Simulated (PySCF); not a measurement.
# VH2O3F (SMILES [O]=[V]([OH])([OH])[F]): PBE0/ANO-RCC-MB (sfX2C)

Aim: the vertical ionisation energy of VH2O3F at PBE0/ANO-RCC-MB (sfX2C), from 2 runs. 

The results are computed with PySCF 2.14.0.

### 1 Starting point

The species is VH2O3F (7 atoms), meant as a singlet with charge 0. SMILES: `[O]=[V]([OH])([OH])[F]`. The shape is that of a PBE0-D4/def2-TZVP optimisation. This is one conformer, not always the lowest.

Bond lengths: O1–V2 1.552 Å, V2–O3 1.753 Å, V2–O4 1.752 Å, V2–F5 1.733 Å, O3–H6 0.961 Å, O4–H7 0.962 Å. Angles: O1–V2–O3 109.1°, O1–V2–O4 109.1°, O1–V2–F5 109.3°, O3–V2–O4 109.6°, O3–V2–F5 109.9°, O4–V2–F5 109.9°, V2–O3–H6 122.1°, V2–O4–H7 122.1°.

### 2 A single-point energy at PBE0/ANO-RCC-MB (sfX2C)

Contents of calc.py:

```python
# [O]=[V]([OH])([OH])[F]
from pyscf import gto, dft

mol = gto.M(
    atom='''
O     -1.152200    -1.061200     0.338400
V      0.102000    -0.284200    -0.142800
O      0.963800     0.332400     1.253100
O     -0.406300     1.051400    -1.157200
F      1.126300    -1.352800    -1.043700
H      0.693000     0.127400     2.152600
H     -1.326600     1.187100    -1.400400
''',
    basis='ano-rcc-mb',
    max_memory=1860,
    spin=0,
    verbose=4,
)

calc0 = dft.RKS(mol)
calc0.xc = 'pbe0'
calc0 = calc0.x2c()
calc0.conv_tol = 1e-10
calc0.grids.level = 4
calc0.kernel()
if not calc0.converged:
    calc0 = calc0.newton().run(calc0.mo_coeff, calc0.mo_occ)

e_final = calc0.e_tot
print(f'total energy: {e_final:.8f} hartree')
```

Command:

```
$ OMP_NUM_THREADS=1 python calc.py
```

What it wrote:

```text
PySCF version 2.14.0

[INPUT] num. atoms = 7
[INPUT] num. electrons = 58
[INPUT] charge = 0
[INPUT] spin (= nelec alpha-beta = 2S) = 0
[INPUT] symmetry False subgroup None
[INPUT] Mole.unit = angstrom
[INPUT] Symbol           X                Y                Z      unit          X                Y                Z       unit  Magmom
[INPUT]  1 O     -1.152200000000  -1.061200000000   0.338400000000 AA   -2.177342440724  -2.005377363388   0.639483320553 Bohr   0.0
[INPUT]  2 V      0.102000000000  -0.284200000000  -0.142800000000 AA    0.192752064706  -0.537060164601  -0.269852890588 Bohr   0.0
[INPUT]  3 O      0.963800000000   0.332400000000   1.253100000000 AA    1.821318038856   0.628144963805   2.368015806692 Bohr   0.0
[INPUT]  4 O     -0.406300000000   1.051400000000  -1.157200000000 AA   -0.767795724411   1.986858047368  -2.186791071347 Bohr   0.0
[INPUT]  5 F      1.126300000000  -1.352800000000  -1.043700000000 AA    2.128398534098  -2.556421501312  -1.972307156209 Bohr   0.0
[INPUT]  6 H      0.693000000000   0.127400000000   2.152600000000 AA    1.309580204324   0.240751108270   4.067824455739 Bohr   0.0
[INPUT]  7 H     -1.326600000000   1.187100000000  -1.400400000000 AA   -2.506910676848   2.243293882471  -2.646372464841 Bohr   0.0

nuclear repulsion = 342.016799310564
number of shells = 13
number of NR pGTOs = 296
number of NR cGTOs = 40
basis = ano-rcc-mb
ecp = {}

******** <class 'pyscf.x2c.sfx2c1e.sfX2C1eRKS'> ********
method = sfX2C1eRKS
initial guess = minao
damping factor = 0
level_shift factor = 0
DIIS = <class 'pyscf.scf.diis.CDIIS'>
diis_start_cycle = 1
diis_space = 8
diis_damp = 0
SCF conv_tol = 1e-10
SCF conv_tol_grad = None
SCF max_cycles = 50
direct_scf = True
direct_scf_tol = 1e-13
XC library pyscf.dft.libxc version 7.0.0
    S. Lehtola, C. Steigemann, M. J.T. Oliveira, and M. A.L. Marques.,  SoftwareX 7, 1–5 (2018)
XC functionals = pbe0
radial grids:
    Treutler-Ahlrichs [JCP 102, 346 (1995); DOI:10.1063/1.469408] (M4) radial grids

becke partition: Becke, JCP 88, 2547 (1988); DOI:10.1063/1.454033
pruning grids: <function nwchem_prune>
grids dens level: 4
symmetrized grids: False
atomic radii adjust function: <function treutler_atomic_radii_adjust>
small_rho_cutoff = 0

******** <class 'pyscf.x2c.sfx2c1e.SpinFreeX2CHelper'> ********
approx = 1e
xuncontract = 1
Set gradient conv threshold to 1e-05
Initial guess from minao.
tot grids = 175800
init E= -1276.05883878561
  HOMO = -0.488602876672909  LUMO = -0.221508469910549  gap/eV = 7.26801
cycle= 1 E= -1275.35483503124  delta_E= 0.704  |g|= 1.24  |ddm|= 3.84
  HOMO = -0.292291853821996  LUMO = -0.226643619801914  gap/eV = 1.78638
cycle= 2 E= -1266.4749614688  delta_E= 8.88  |g|= 5.13  |ddm|= 5.44
  HOMO = -0.283009809264031  LUMO = -0.0840453002817681  gap/eV = 5.41410
cycle= 3 E= -1275.63443098343  delta_E= -9.16  |g|= 0.761  |ddm|= 4.98
  HOMO = -0.358349484983224  LUMO = -0.0841710734632954  gap/eV = 7.46077
cycle= 4 E= -1275.79110943564  delta_E= -0.157  |g|= 0.334  |ddm|= 1.14
  HOMO = -0.3817380683158  LUMO = -0.141487095823346  gap/eV = 6.53756
cycle= 5 E= -1275.82297789848  delta_E= -0.0319  |g|= 0.148  |ddm|= 0.432
  HOMO = -0.380340495837352  LUMO = -0.125948218088863  gap/eV = 6.92237
cycle= 6 E= -1275.82617916495  delta_E= -0.0032  |g|= 0.0946  |ddm|= 0.12
  HOMO = -0.374718262964821  LUMO = -0.127421454982515  gap/eV = 6.72929
cycle= 7 E= -1275.82704767258  delta_E= -0.000869  |g|= 0.0812  |ddm|= 0.0777
  HOMO = -0.375048157514356  LUMO = -0.129953839315793  gap/eV = 6.66936
cycle= 8 E= -1275.82836835782  delta_E= -0.00132  |g|= 0.0309  |ddm|= 0.0395
  HOMO = -0.375438533821332  LUMO = -0.131323150910512  gap/eV = 6.64272
cycle= 9 E= -1275.82858874232  delta_E= -0.00022  |g|= 0.00335  |ddm|= 0.0216
  HOMO = -0.375482210934124  LUMO = -0.131481966593795  gap/eV = 6.63958
cycle= 10 E= -1275.82859129981  delta_E= -2.56e-06  |g|= 0.000325  |ddm|= 0.00236
  HOMO = -0.375486074439348  LUMO = -0.131491280552219  gap/eV = 6.63944
cycle= 11 E= -1275.82859132651  delta_E= -2.67e-08  |g|= 8.89e-05  |ddm|= 0.000411
  HOMO = -0.375488366244925  LUMO = -0.13149479984645  gap/eV = 6.63940
cycle= 12 E= -1275.82859132839  delta_E= -1.88e-09  |g|= 4.79e-05  |ddm|= 0.000179
  HOMO = -0.375486703430471  LUMO = -0.131490020087856  gap/eV = 6.63949
cycle= 13 E= -1275.82859132926  delta_E= -8.64e-10  |g|= 5.22e-06  |ddm|= 7.56e-05
  HOMO = -0.37548683563608  LUMO = -0.131489949208504  gap/eV = 6.63949
cycle= 14 E= -1275.82859132926  delta_E= -7.96e-12  |g|= 6.76e-07  |ddm|= 6.75e-06
  HOMO = -0.375486845137677  LUMO = -0.131489695261631  gap/eV = 6.63950
Extra cycle  E= -1275.82859132926  delta_E= 2.96e-12  |g|= 1.8e-06  |ddm|= 3.02e-06
converged SCF energy = -1275.82859132926
total energy: -1275.82859133 hartree
```

It took 18 s on 1 thread of Arm Neoverse V1, shared host; peak memory 0.29 GiB.

### 3 The doublet cation at the same level

Contents of run.py:

```python
from pyscf import gto, dft

system = gto.M(
    atom='''
O       -1.152200      -1.061200       0.338400
V        0.102000      -0.284200      -0.142800
O        0.963800       0.332400       1.253100
O       -0.406300       1.051400      -1.157200
F        1.126300      -1.352800      -1.043700
H        0.693000       0.127400       2.152600
H       -1.326600       1.187100      -1.400400
''',
    max_memory=1860,
    spin=1,
    verbose=3,
    basis='ano-rcc-mb',
    charge=1,
)

mf = dft.UKS(system)
mf.xc = 'pbe0'
mf = mf.x2c()
mf.conv_tol = 1e-10
mf.grids.level = 4
mf.kernel()
if not mf.converged:
    mf = mf.newton().run(mf.mo_coeff, mf.mo_occ)

e_final = mf.e_tot
print('Final energy', e_final)
```

Command:

```
$ OMP_NUM_THREADS=1 python run.py
```

What it wrote:

```text
WARN: HOMO -0.488602876672914 >= LUMO -0.488602876672911

WARN: HOMO -0.540239367090789 >= LUMO -0.539302402949716

converged SCF energy = -1275.36119581237  <S^2> = 0.82610637  2S+1 = 2.0747109
Final energy -1275.3611958123681
```

Run time: 34 s. Hardware: 1 thread of Arm Neoverse V1, shared host; peak memory 0.29 GiB.

### 4 Outcome

At PBE0/ANO-RCC-MB (sfX2C):

| quantity | value |
| --- | --- |
| singlet VH2O3F: total energy | -1275.82859 Eh |
| singlet VH2O3F: dipole moment | 2.41 D |
| singlet VH2O3F: HOMO energy | -10.22 eV |
| singlet VH2O3F: LUMO energy | -3.58 eV |
| singlet VH2O3F: HOMO–LUMO gap | 6.64 eV |
| doublet cation: total energy | -1275.36120 Eh |
| doublet cation: HOMO energy (highest over α and β) | -17.74 eV |
| doublet cation: LUMO energy (lowest over α and β) | -15.24 eV |
| doublet cation: ⟨S²⟩ | 0.826 |
| vertical ionisation energy (to the doublet cation) | 12.718 eV |

**Reading.** Removing an electron at fixed nuclei costs 12.72 eV (1227 kJ/mol). −ε(HOMO) before ionisation, 10.22 eV, is 2.50 eV below this ionisation energy. In a minimal basis such a difference can be off by several eV, whatever the method. Mulliken charges (singlet VH2O3F) run from -0.65 on O3 to +1.30 on V2. Mulliken charges (doublet cation) run from -0.46 on O3 to +1.50 on V2; they depend strongly on the basis.
